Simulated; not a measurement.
# TiC: response to strain

Aim: deform TiC (equal xx and yy strain of +2 %) and compute stress, forces and field gradients with LAPW, PAW and all-electron datasets made for the crystal.

Computed with an electronic-structure code (DFT PBEsol, scalar-relativistic, unless a step's input says otherwise).

### Step 1. The system as given

The structure is cubic, space group Fm-3m (No. 225). Conventional cell: a = 4.328 Å, b = 4.328 Å, c = 4.328 Å, α = 90.00°, β = 90.00°, γ = 90.00°. Ti (site symmetry m-3m) is surrounded by 6 C at 2.16 Å. C (site symmetry m-3m) has 6 Ti at 2.16 Å as nearest neighbours.

As a file:

```cif
data_structure
_symmetry_space_group_name_H-M 'Fm-3m'
_symmetry_Int_Tables_number 225
_cell_length_a 4.3280
_cell_length_b 4.3280
_cell_length_c 4.3280
_cell_angle_alpha 90.000
_cell_angle_beta 90.000
_cell_angle_gamma 90.000
_cell_volume 81.07
loop_
_atom_site_label
_atom_site_type_symbol
_atom_site_symmetry_multiplicity
_atom_site_Wyckoff_symbol
_atom_site_fract_x
_atom_site_fract_y
_atom_site_fract_z
_atom_site_occupancy
Ti1 Ti 4 a 0.00000 0.00000 0.00000 1
C1 C 4 b 0.50000 0.00000 0.00000 1
```

The file gives the conventional cell by its symmetry; the runs use the cell typed in the input.

Atoms are numbered in the order of the input: Ti1, C2.

### Step 2. The deformed structure

Space group Fm-3m before, I4/mmm after.

### Step 3. Full-potential LAPW

File input.yaml:

```yaml
crystal:
  lattice:
    - [0.0, 2.20728, 2.164]
    - [2.20728, 0.0, 2.164]
    - [2.20728, 2.20728, 0.0]
  atoms:
    - { symbol: Ti, position: [0.0, 0.0, 0.0] }
    - { symbol: C, position: [0.5, 0.5, 0.5] }
kpoints:
  mp_grid: { grid: [16, 16, 16] }
  band_path:
    path:
      - [0.0, 0.0, 0.0]
      - [0.0, 0.5, 0.5]
      - [0.25, 0.75, 0.5]
      - [0.0, 0.5, 0.0]
      - [0.0, 0.0, 0.0]
      - [0.5, 0.5, 0.0]
      - [0.38005, 0.61995, 0.0]
      - [-0.38005, 0.38005, 0.0]
      - [0.0, 0.0, 0.0]
    npoints: 5
scf:
  occupations: { method: fermi_dirac, width: 0.03 }
hamiltonian:
  xc: pbesol
  pseudopotentials: { kind: all_electron, lapw: { basis_error: 0.001 } }
output:
  forces: true
  stress: true
  eigenvalues: true
```

The run is started by

```
$ dft run input.yaml --threads 1 --pin off --max-ram 3072MiB --backend cpu --events-out ev --progress --plain --runs-dir out
```

Output, shortened:

```text
LAPW: plane waves up to 9.051 Å⁻¹, error target 1.0e-3 eV per atom; small_component_spin mean_spin; C in spheres of 0.940 Å, 6 of its electrons in bands, Dirac shells []; Ti in spheres of 1.224 Å, 18 of its electrons in bands, Dirac shells []
[...]
Pseudopotentials: kind: all_electron
Pseudopotential: Ti, LAPW, valence charge 18, Koelling and Harmon's equation, gaussian nucleus
Pseudopotential: C, LAPW, valence charge 6, Koelling and Harmon's equation, gaussian nucleus
Functional definition: PBEsol
[...]
Crystal: 2 atoms, lattice volume = 21.086 Å³
Basis set: ecut = 312.124828001005 eV, 275 PW (Γ), exchange–correlation at level 2
Bands: 16, of which v1, the nominal top of the filled ones, is band 12 counted from 1 (11 counted from 0)
Symmetry: 16 space group operations
Space group: I4/mmm (ITA 139), of the structure as read, at distance tolerance 2.8e-5 Å
k-points: 349 of 4096
[...]
SCF iter   1: F=—  HF=-24244.172807 eV  |F-HF|=—  |Δ(HF+E_count)|=         —  Δρ=1.51e-1  dr2=6.16e0  ethr=2.57e-2  ⟨swp⟩=2.0  Hψ=34758  notcnv=0
[...]
the basis was enlarged: its passes take 109.6 KiB over the memory plan, 1 of 1 planned eigensolver slots
[...]
SCF iter   9: F=-24241.955233 eV  HF=-24241.955233 eV  |F-HF|=3.60e-10  |Δ(HF+E_count)|=   4.16e-8  Δρ=7.14e-7  dr2=1.17e-10  ethr=2.42e-10  ⟨swp⟩=2.0  Hψ=15873  notcnv=0
[...]
NSCF: frozen V_eff on 41 k-points
SCF converged after 9 iterations
Free energy (F): -24241.955233 eV
[...]
E sigma→0 (E₀):  -24241.954672 eV
Entropy (-TS):   -0.001123 eV (-0.561 meV/atom)
Fermi energy:    14.373026 eV
[...]
--- Forces (eV/Å), atoms counted from 1 ---
  atom   1  Ti    -0.00000000     0.00000000     0.00000000
  atom   2  C      0.00000000     0.00000000     0.00000000
[...]
--- Stress (GPa, compression-positive) ---
      -16.975282       0.000000       0.000000
        0.000000     -16.975282       0.000000
        0.000000       0.000000     -10.653192
  P = ⅓ Tr σ = -14.8679 GPa (-148.679 kbar)
--- Band table (eV; the first three rows and the last of 349) ---
  k-point 0: bands = ["-423.5764", "-423.5764", "-423.5577", "-249.0761", "-42.0207", "-18.1847", "-18.1847", "-18.1589", "2.1758", "14.9895", "14.9895", "15.1281", "15.9664", "16.0117", "16.0117", "16.0753"]
[...]
```

Run time: 14 s. Hardware: 1 thread of AMD EPYC 9R45 (Zen 5), shared host; peak memory 0.68 GiB.

Read from it: pressure -14.87 GPa; no gap.

### Step 4. PAW with frozen cores

File input.yaml:

```yaml
crystal:
  lattice:
    - [0.0, 2.20728, 2.164]
    - [2.20728, 0.0, 2.164]
    - [2.20728, 2.20728, 0.0]
  atoms:
    - { symbol: Ti, position: [0.0, 0.0, 0.0] }
    - { symbol: C, position: [0.5, 0.5, 0.5] }
kpoints:
  mp_grid: { grid: [16, 16, 16] }
scf:
  occupations: { method: fermi_dirac, width: 0.03 }
hamiltonian:
  xc: pbesol
  pseudopotentials: { kind: paw }
output:
  forces: true
  stress: true
  eigenvalues: true
  efg: { contact_densities: true }
```

The run is started by

```
$ dft run input.yaml --threads 1 --pin off --max-ram 3072MiB --backend cpu --events-out ev --progress --plain --runs-dir out
```

Output, shortened:

```text
[...]
Pseudopotentials: kind: paw
Pseudopotential: Ti, paw, valence charge 12, recommended cutoff 420 eV (normal)
Pseudopotential: C, paw, valence charge 4, recommended cutoff 420 eV (normal)
[... 1 set-up line as earlier in the session ...]
[...]
Crystal: 2 atoms, lattice volume = 21.086 Å³
Basis set: ecut = 420 eV, 411 PW (Γ), exchange–correlation on 48×48×48 points (8 copies of the dense FFT grid, shifted against one another)
Bands: 12, of which v1, the nominal top of the filled ones, is band 8 counted from 1 (7 counted from 0)
[... 2 set-up lines as earlier in the session ...]
k-points: 349 of 4096
[...]
SCF iter   1: F=—  HF=-2722.355442 eV  |F-HF|=—  |Δ(HF+E_count)|=         —  Δρ=1.02e-2  dr2=2.49e-2  ethr=1.77e-3  ⟨swp⟩=4.3  Hψ=20056  notcnv=0
[...]
Fermi energy:    13.948481 eV
[...]
--- Forces (eV/Å), atoms counted from 1 ---
  atom   1  Ti    -0.00000000     0.00000000     0.00000000
  atom   2  C      0.00000000     0.00000000    -0.00000000
[...]
--- Stress (GPa, compression-positive) ---
      -16.943098       0.000000       0.000000
        0.000000     -16.943098       0.000000
        0.000000       0.000000     -10.616108
  P = ⅓ Tr σ = -14.8341 GPa (-148.341 kbar)
--- PAW observables at the nuclei: V_zz in 10²¹ V/m², potentials from the cell's mean, atoms counted from 1 ---
  atom   1  Ti V_zz =    -1.619782   η = 0.0000   by run symmetry: allowed
            electrostatic potential = -2531.947681 V   contact ρ = 56639.520918 e/Å³
  atom   2  C  V_zz =    -0.247364   η = 0.0000   by run symmetry: allowed
            electrostatic potential = -421.091684 V   contact ρ = 862.774562 e/Å³
--- Band table (eV; the first three rows and the last of 349) ---
  k-point 0: bands = ["-42.4447", "-18.6069", "-18.6069", "-18.5811", "1.7504", "14.5653", "14.5653", "14.7038", "15.5441", "15.5871", "15.5871", "15.6505"]
[...]
```

Run time: 2.7 s. Hardware: 1 thread of AMD EPYC 9R45 (Zen 5), shared host; peak memory 0.47 GiB.

In short: pressure -14.83 GPa; no gap; Vzz Ti1 -1.62 (η = 0.00), C2 -0.25 (η = 0.00) (10²¹ V/m²).

### Step 5. Datasets made for this crystal

input.yaml, as its differences from that of step 4:

```diff
@@ -14,3 +14,3 @@
   xc: pbesol
-  pseudopotentials: { kind: paw }
+  pseudopotentials: { kind: all_electron, datasets: crystal }
 output:
```

The run is started by

```
$ dft run input.yaml --threads 1 --pin off --max-ram 3072MiB --backend cpu --events-out ev --progress --plain --runs-dir out
```

Output, shortened:

```text
[...]
[... 1 set-up line as earlier in the session ...]
Pseudopotential: Ti, paw, valence charge 12, recommended cutoff 340 eV (normal), Koelling and Harmon's equation, gaussian nucleus
Pseudopotential: C, paw, valence charge 4, recommended cutoff 340 eV (normal), Koelling and Harmon's equation, gaussian nucleus
[... 1 set-up line as earlier in the session ...]
[...]
Crystal: 2 atoms, lattice volume = 21.086 Å³
Basis set: ecut = 340 eV, 307 PW (Γ), exchange–correlation on 40×40×40 points (8 copies of the dense FFT grid, shifted against one another)
Bands: 12, of which v1, the nominal top of the filled ones, is band 8 counted from 1 (7 counted from 0)
[... 2 set-up lines as earlier in the session ...]
k-points: 349 of 4096
[...]
--- Forces (eV/Å), atoms counted from 1 ---
  atom   1  Ti    -0.00000000     0.00000000     0.00000000
  atom   2  C      0.00000000     0.00000000     0.00000000
[...]
--- Stress (GPa, compression-positive) ---
      -16.973653       0.000000       0.000000
        0.000000     -16.973653       0.000000
        0.000000       0.000000     -10.653114
  P = ⅓ Tr σ = -14.8668 GPa (-148.668 kbar)
--- PAW observables at the nuclei: V_zz in 10²¹ V/m², potentials from the cell's mean, atoms counted from 1 ---
  atom   1  Ti V_zz =    -1.614604   η = 0.0000   by run symmetry: allowed
            electrostatic potential = -2530.437931 V   contact ρ = 56686.503039 e/Å³
  atom   2  C  V_zz =    -0.239538   η = 0.0000   by run symmetry: allowed
            electrostatic potential = -420.332969 V   contact ρ = 862.922013 e/Å³
--- Band table (eV; the first three rows and the last of 349) ---
  k-point 0: bands = ["-42.0206", "-18.1846", "-18.1846", "-18.1589", "2.1758", "14.9895", "14.9895", "15.1282", "15.9664", "16.0118"]
[...]
```

Run time: 10 s. Hardware: 1 thread of AMD EPYC 9R45 (Zen 5), shared host; peak memory 0.67 GiB.

Result: pressure -14.87 GPa; no gap; Vzz Ti1 -1.61 (η = 0.00), C2 -0.24 (η = 0.00) (10²¹ V/m²).

### Step 6. Side by side

Stress (GPa, compression positive):

```
          method      xx      yy      zz    yz    xz    xy
            LAPW  -16.98  -16.98  -10.65  0.00  0.00  0.00
             PAW  -16.94  -16.94  -10.62  0.00  0.00  0.00
crystal datasets  -16.97  -16.97  -10.65  0.00  0.00  0.00
```

| method | pressure (GPa) | Vzz Ti1 (10²¹ V/m²) | Vzz C2 (10²¹ V/m²) | SCF cycles, all passes |
| --- | --- | --- | --- | --- |
| LAPW | -14.87 | – | – | 9 |
| PAW | -14.83 | -1.62 | -0.25 | 6 |
| crystal datasets | -14.87 | -1.61 | -0.24 | 9 |

### Step 7. Summary of results

| quantity | value |
| --- | --- |
| pressure | LAPW -14.87, PAW -14.83, crystal datasets -14.87 GPa |
| largest shear or deviatoric stress (LAPW) | 4.21 GPa |

**Reading.** The largest part of the stress beyond the pressure is 4.21 GPa in size, in the zz component; the atoms are carried along and not relaxed. No run of the undeformed cell stands beside it, so the pressure holds what the given cell had before the change. PAW: stress within 0.04 GPa of LAPW. Crystal datasets: stress within 0.01 GPa of LAPW.
